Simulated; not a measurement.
# Ta3N5: vibrations at Γ and dielectric response, part 3 of 3

Plane waves. The steps go on from the part before.

### Step 4. Dielectric tensor and Born charges, PBE

File input.yaml:

```yaml
crystal:
  lattice:
    - [1.9361813754, -5.1301630497, 0.0]
    - [1.9361813754, 5.1301630497, 0.0]
    - [0.0, 0.0, 10.2972280414]
  atoms:
    - { symbol: Ta, position: [0.8032532823, 0.1967467177, 0.25] }
    - { symbol: Ta, position: [0.1967467177, 0.8032532823, 0.75] }
    - { symbol: Ta, position: [0.8666648794, 0.1333351206, 0.5599947406] }
    - { symbol: Ta, position: [0.1333351206, 0.8666648794, 0.0599947406] }
    - { symbol: Ta, position: [0.1333351206, 0.8666648794, 0.4400052594] }
    - { symbol: Ta, position: [0.8666648794, 0.1333351206, 0.9400052594] }
    - { symbol: "N", position: [0.2369586184, 0.7630413816, 0.25] }
    - { symbol: "N", position: [0.7630413816, 0.2369586184, 0.75] }
    - { symbol: "N", position: [0.9530138639, 0.0469861361, 0.1187350852] }
    - { symbol: "N", position: [0.0469861361, 0.9530138639, 0.6187350852] }
    - { symbol: "N", position: [0.0469861361, 0.9530138639, 0.8812649148] }
    - { symbol: "N", position: [0.9530138639, 0.0469861361, 0.3812649148] }
    - { symbol: "N", position: [0.6920968299, 0.3079031701, 0.0740770241] }
    - { symbol: "N", position: [0.3079031701, 0.6920968299, 0.5740770241] }
    - { symbol: "N", position: [0.3079031701, 0.6920968299, 0.9259229759] }
    - { symbol: "N", position: [0.6920968299, 0.3079031701, 0.4259229759] }
kpoints:
  mp_grid: { grid: [6, 6, 2] }
hamiltonian:
  xc: pbe
scf:
  occupations: { method: fixed }
dielectric: {}
```

Launch:

```console
$ dft run input.yaml --threads 8 --pin off --max-ram 20275MiB --backend cpu --events-out ev --progress --plain --runs-dir out
```

Standard output:

```text
Warning: RAYON_NUM_THREADS=8 ignored (pool sized by the plan → 8); use --threads N
Engine: dft, x86_64-unknown-linux-gnu
Pseudopotentials: kind: paw
Pseudopotential: Ta, paw, valence charge 13, recommended cutoff 420 eV (normal), Ta.paw
Pseudopotential: N, paw, valence charge 5, recommended cutoff 420 eV (normal), N.paw
Functional definition: PBE
  parameter kappa = 0.804
  parameter beta = 0.06672455060314922
  exchange = pbe_x(kappa = kappa, mu = beta*pi^2/3)
  correlation = pbe_c(beta = beta)
Crystal: 16 atoms, lattice volume = 204.563 Å³
Basis set: ecut = 420 eV, 4005 PW (Γ), exchange–correlation on 80×80×144 points (8 copies of the dense FFT grid, shifted against one another)
Bands: 80, of which v1, the nominal top of the filled ones, is band 64 counted from 1 (63 counted from 0)
Symmetry: 8 space group operations
k-points: 40 of 72 (irreducible under 1 space group operation, time reversal used)
Non-local potential: Ta, projectors of the file, l = 0: 3, l = 1: 2, l = 2: 2, l = 3: 1
Non-local potential: N, projectors of the file, l = 0: 2, l = 1: 2, l = 2: 1
PAW form: soft (Blöchl's): semilocal exchange-correlation on the pseudo side does not see the compensation charge
PAW one-centre angular grid: Ta, 590 points (default); XC on 64 Gauss nodes
PAW one-centre angular grid: N, 110 points (default); XC on 64 Gauss nodes
Initial density: superposition of atomic densities (neutral atoms: chi_scale 0, normalization atom), corrected by the library's trained network
Initial wavefunctions: pseudopotential atomic-orbital guess
Functional: x = pbe(κ = 0.804, μ = 0.2195149727645171), c = pbe(β = 0.06672455060314922)
SCF iter   1: F=—  HF=-63450.213330 eV  |F-HF|=—  |Δ(HF+E_count)|=         —  Δρ=7.22e-3  dr2=8.87e-2  ethr=1.77e-3  ⟨swp⟩=5.0  Hψ=11041  notcnv=0  defer=553
preconditioner: auto → Resta (q_TF=auto, 2.523 Å⁻¹)  ε∞=7.2  [insulator: Δε(μ)=1.382 eV  Ē_g=9.363 eV  n_scr=56 (ndim 8)  ℏωp=23.2 eV  f_vac=0.061  ε∞_Penn≈7.2]
SCF iter   2: F=—  HF=-63450.198065 eV  |F-HF|=—  |Δ(HF+E_count)|=   1.53e-2  Δρ=3.44e-3  dr2=1.07e-2  ethr=6.93e-5  ⟨swp⟩=2.0  Hψ=5110  notcnv=0  defer=560
SCF iter   3: F=—  HF=-63450.198398 eV  |F-HF|=—  |Δ(HF+E_count)|=   3.33e-4  Δρ=1.62e-3  dr2=3.04e-3  ethr=8.35e-6  ⟨swp⟩=2.2  Hψ=4103  notcnv=0  defer=560
SCF iter   4: F=—  HF=-63450.198736 eV  |F-HF|=—  |Δ(HF+E_count)|=   3.38e-4  Δρ=2.25e-4  dr2=9.37e-5  ethr=2.37e-6  ⟨swp⟩=2.0  Hψ=4308  notcnv=0  defer=560
SCF iter   5: F=—  HF=-63450.198777 eV  |F-HF|=—  |Δ(HF+E_count)|=   4.06e-5  Δρ=1.21e-4  dr2=4.32e-5  ethr=7.32e-8  ⟨swp⟩=2.0  Hψ=4410  notcnv=0  defer=481
SCF iter   6: F=—  HF=-63450.198779 eV  |F-HF|=—  |Δ(HF+E_count)|=   2.49e-6  Δρ=4.36e-5  dr2=4.57e-6  ethr=3.37e-8  ⟨swp⟩=2.0  Hψ=4329  notcnv=0  defer=403
SCF iter   7: F=—  HF=-63450.198705 eV  |F-HF|=—  |Δ(HF+E_count)|=   7.41e-5  Δρ=1.15e-5  dr2=2.61e-7  ethr=3.57e-9  ⟨swp⟩=2.0  Hψ=4394  notcnv=0  defer=402
SCF iter   8: F=—  HF=-63450.198706 eV  |F-HF|=—  |Δ(HF+E_count)|=   4.01e-7  Δρ=2.38e-6  dr2=1.42e-8  ethr=2.04e-10  ⟨swp⟩=2.0  Hψ=4398  notcnv=0  defer=402
SCF iter   9: F=—  HF=-63450.198706 eV  |F-HF|=—  |Δ(HF+E_count)|=   2.44e-8  Δρ=1.32e-6  dr2=4.24e-9  ethr=1.11e-11  ⟨swp⟩=2.0  Hψ=4456  notcnv=0  defer=402
SCF iter  10: F=—  HF=-63450.198706 eV  |F-HF|=—  |Δ(HF+E_count)|=   1.24e-9  Δρ=9.23e-7  dr2=1.98e-9  ethr=3.31e-12  ⟨swp⟩=2.0  Hψ=4390  notcnv=0  defer=402
SCF iter  11: F=—  HF=-63450.198706 eV  |F-HF|=—  |Δ(HF+E_count)|=  2.26e-10  Δρ=3.66e-7  dr2=3.36e-10  ethr=1.55e-12  ⟨swp⟩=2.0  Hψ=4038  notcnv=0  defer=402
SCF iter  12: F=-63450.198706 eV  HF=-63450.198706 eV  |F-HF|=1.46e-11  |Δ(HF+E_count)|=  1.60e-10  Δρ=1.60e-7  dr2=6.66e-11  ethr=1.00e-12  ⟨swp⟩=12.1  Hψ=12006  notcnv=0
SCF 1 converged in 12 iterations: F = -63450.198706 eV  dr2 = 6.66e-11
NSCF: frozen V_eff on 2 k-points
DFPT response loops at Γ: preconditioner auto → Resta (q_TF=auto, 2.523 Å⁻¹)  ε∞=6.8 (no band partly filled); β = 1.00, the filter's whole step (`scf.mixing.beta` (0.50) is not read by the response loops at its default; to damp them type it under 1.00, their step now; it binds the ground state too); Broyden in place of MSR1
── the response to a field inside a basis, on 16×16×6 k-points: an SCF that follows is theirs, and a resumed run solves both again ──
Bands: 65, of which v1, the nominal top of the filled ones, is band 64 counted from 1 (63 counted from 0)
k-points: 216 of 1536
Initial density: handed on by an earlier stage of this run
Initial wavefunctions: pseudopotential atomic-orbital guess (no wavefunctions were taken with the density)
Eigensolver: Dense (216 Hₖ)
SCF iter   1: F=—  HF=-63449.968561 eV  |F-HF|=—  |Δ(HF+E_count)|=         —  Δρ=3.97e-4  dr2=7.36e-5  ethr=1.00e-1
preconditioner: auto → Resta (q_TF=auto, 2.523 Å⁻¹)  ε∞=9.9  [insulator: Δε(μ)=1.310 eV  Ē_g=7.800 eV  n_scr=56 (ndim 8)  ℏωp=23.2 eV  f_vac=0.061  ε∞_Penn≈9.9]
SCF iter   2: F=—  HF=-63449.968572 eV  |F-HF|=—  |Δ(HF+E_count)|=   1.16e-5  Δρ=2.02e-4  dr2=1.67e-5  ethr=5.75e-8
SCF iter   3: F=—  HF=-63449.968581 eV  |F-HF|=—  |Δ(HF+E_count)|=   8.40e-6  Δρ=5.60e-5  dr2=2.89e-6  ethr=1.30e-8
SCF iter   4: F=-63449.968581 eV  HF=-63449.968581 eV  |F-HF|=4.99e-8  |Δ(HF+E_count)|=   2.81e-7  Δρ=7.54e-6  dr2=6.98e-8  ethr=2.25e-9
SCF 1 converged in 4 iterations: F = -63449.968581 eV  dr2 = 6.98e-8
DFPT response loops at Γ: mixed as the last ones told, above
Step cancelled. What follows is not a result of the run: it is the report of the run's own solve, on kpoints, which converged after 12 SCF iterations.
Free energy (F): -63450.198706 eV
Harris-Foulkes:  -63450.198706 eV  (|F-HF|=1.46e-11)
Internal energy: -63450.198706 eV  (E = F + TS)
E sigma→0 (E₀):  -63450.198706 eV
Fermi energy:    11.884178 eV
--- Per-component energies (eV) ---
  E_band       = -998.497847
  E_kinetic    = 3496.383484
  E_local      = -7478.043873  (includes V_loc(G=0)·N_el)
  E_nonlocal   = 543.736440
  E_hartree    = 2648.000258
  E_xc         = -1911.023943
  E_vxc        = -1986.689940  (∫ρ·V_xc dr)
  E_paw        = -51653.017973  (= ΣΔE_a)
  E_vpaw       = -869.886408  (= ΣTr[D̂ρ^β])
  E_aug_tail   = 0.001830  (compensation charges beyond the density's cutoff)
  E_ewald      = -9096.234929
  E_smearing   = -0.000000  (= −TS)
  E_closure    = -0.000000  (closes the sum)
  Σ components = -63450.198706   (vs F -63450.198706, Δ=0.00e0)
--- Band table (eV; the first three rows and the last of 40) ---
  k-point 0: bands = ["-56.1939", "-56.1932", "-56.0113", "-56.0109", "-55.9876", "-55.9873", "-22.9113", "-22.8906", "-22.8617", "-22.7452", "-22.7409", "-22.7399", "-22.7340", "-22.6964", "-22.5734", "-22.5549", "-22.5383", "-22.5345", "-22.5338", "-22.5166", "-22.5071", "-22.4827", "-22.4207", "-22.4024", "-3.5856", "-2.7212", "-2.5229", "-1.8678", "-1.7500", "-1.6535", "-1.2247", "-1.1519", "-0.9339", "-0.9050", "6.1713", "6.5391", "6.8177", "7.0096", "7.0900", "7.2972", "7.2979", "7.4151", "7.5607", "7.6481", "7.6684", "7.7421", "8.0477", "8.0710", "8.4767", "8.6725", "8.9630", "9.0224", "9.3924", "9.6195", "10.1814", "10.1928", "10.5227", "10.7744", "10.9272", "11.0154", "11.0843", "11.3816", "11.6214", "11.8491", "13.4099", "13.6457", "14.0734", "14.3541", "14.7278", "14.8974", "15.0074", "15.3831", "15.6884", "15.7341", "15.8450", "15.9505", "16.4311", "17.2793", "17.4266", "17.7098"]
  k-point 1: bands = ["-56.1936", "-56.1936", "-56.0111", "-56.0111", "-55.9875", "-55.9875", "-22.9001", "-22.9001", "-22.8275", "-22.8275", "-22.7398", "-22.7398", "-22.6960", "-22.6960", "-22.5457", "-22.5457", "-22.5455", "-22.5455", "-22.5124", "-22.5124", "-22.5105", "-22.5105", "-22.4148", "-22.4148", "-3.2980", "-3.2980", "-2.1059", "-2.1059", "-1.6125", "-1.6125", "-1.1334", "-1.1334", "-1.0061", "-1.0061", "6.5298", "6.5298", "6.6448", "6.6448", "7.1066", "7.1066", "7.2126", "7.2126", "7.7130", "7.7130", "7.8754", "7.8754", "8.1154", "8.1154", "8.5365", "8.5365", "8.7863", "8.7863", "10.0745", "10.0745", "10.1836", "10.1836", "10.7222", "10.7222", "10.8851", "10.8851", "11.1829", "11.1829", "11.3748", "11.3748", "13.5489", "13.5489", "14.4236", "14.4236", "14.5310", "14.5310", "15.3486", "15.3486", "15.4452", "15.4452", "15.8977", "15.8977", "17.0708", "17.0708", "17.6565", "17.6565"]
  k-point 2: bands = ["-56.1935", "-56.1930", "-56.0102", "-56.0099", "-55.9883", "-55.9880", "-22.9100", "-22.8938", "-22.8491", "-22.7717", "-22.7558", "-22.7503", "-22.7426", "-22.6969", "-22.5885", "-22.5690", "-22.5577", "-22.5391", "-22.5260", "-22.5183", "-22.5008", "-22.4804", "-22.4201", "-22.4086", "-3.3492", "-2.4861", "-2.2994", "-1.7035", "-1.6283", "-1.5565", "-1.1527", "-1.1485", "-0.9000", "-0.8648", "6.0195", "6.3652", "6.5471", "6.8637", "7.0392", "7.1094", "7.1821", "7.4035", "7.4093", "7.5669", "7.6568", "7.7186", "7.8854", "7.9681", "8.2790", "8.4134", "9.0356", "9.3765", "9.4634", "9.9381", "10.2431", "10.3023", "10.4384", "10.5982", "10.7410", "10.9595", "11.0132", "11.2375", "11.3087", "11.7395", "13.9503", "14.0850", "14.2875", "14.6426", "14.7771", "15.0405", "15.3000", "15.3322", "15.4261", "15.7211", "15.8395", "16.0377", "16.0633", "16.3644", "16.6973", "16.6982"]
  k-point 39: bands = ["-56.1935", "-56.1935", "-56.0034", "-56.0034", "-55.9952", "-55.9952", "-22.9046", "-22.9046", "-22.7560", "-22.7560", "-22.7425", "-22.7425", "-22.7260", "-22.7260", "-22.6005", "-22.6005", "-22.5688", "-22.5688", "-22.4842", "-22.4842", "-22.4640", "-22.4640", "-22.4481", "-22.4481", "-2.8959", "-2.8959", "-2.2289", "-2.2289", "-1.7252", "-1.7252", "-1.4622", "-1.4622", "-0.9043", "-0.9043", "6.3215", "6.3215", "6.6376", "6.6376", "6.9429", "6.9429", "7.2091", "7.2091", "7.8408", "7.8408", "8.0394", "8.0394", "8.0592", "8.0592", "9.1895", "9.1895", "9.6948", "9.6948", "9.7633", "9.7633", "9.8101", "9.8101", "10.2149", "10.2149", "10.5232", "10.5232", "10.6968", "10.6968", "11.3296", "11.3296", "13.5308", "13.5308", "14.5934", "14.5934", "14.9186", "14.9186", "15.3843", "15.3843", "15.8428", "15.8428", "16.0985", "16.0985", "16.5625", "16.5625", "17.3931", "17.3931"]
End of that report.
Error: SIGTERM received: cancelled by the caller after 1 completed SCF iterations
```

Wall time 2.4 min (8 threads of AMD EPYC 7R43 (Zen 3), shared host).

Time ran out before the end; no value is taken from it.

### Step 5. Results

This closing draws on all 3 parts.

```
                                   quantity                                  value
              ε∞, PBEsol at the PBEsol cell                    11.18, 10.90, 10.49
Born charges (mean of the diagonal), PBEsol  Ta +6.92 to +7.54, N -4.43 to -4.06 e
                              optical modes                         84 to 884 cm⁻¹
           highest mode with the LO–TO term                               934 cm⁻¹
                 static dielectric constant                       36.3, 39.1, 55.3
```

What this shows: ε∞ averages 10.9 in PBEsol, so the refractive index well below the gap is about 3.30 at that level. The tensor is anisotropic: its diagonal spans 10.49 to 11.18. The ions raise the dielectric constant from 10.9 to 43.6, so the lattice does most of the static screening. All zone-centre modes are real; only Γ was computed.

The gaps are Kohn-Sham values of a semilocal functional, not quasiparticle or optical gaps. Such gaps usually fall short of the measured ones.
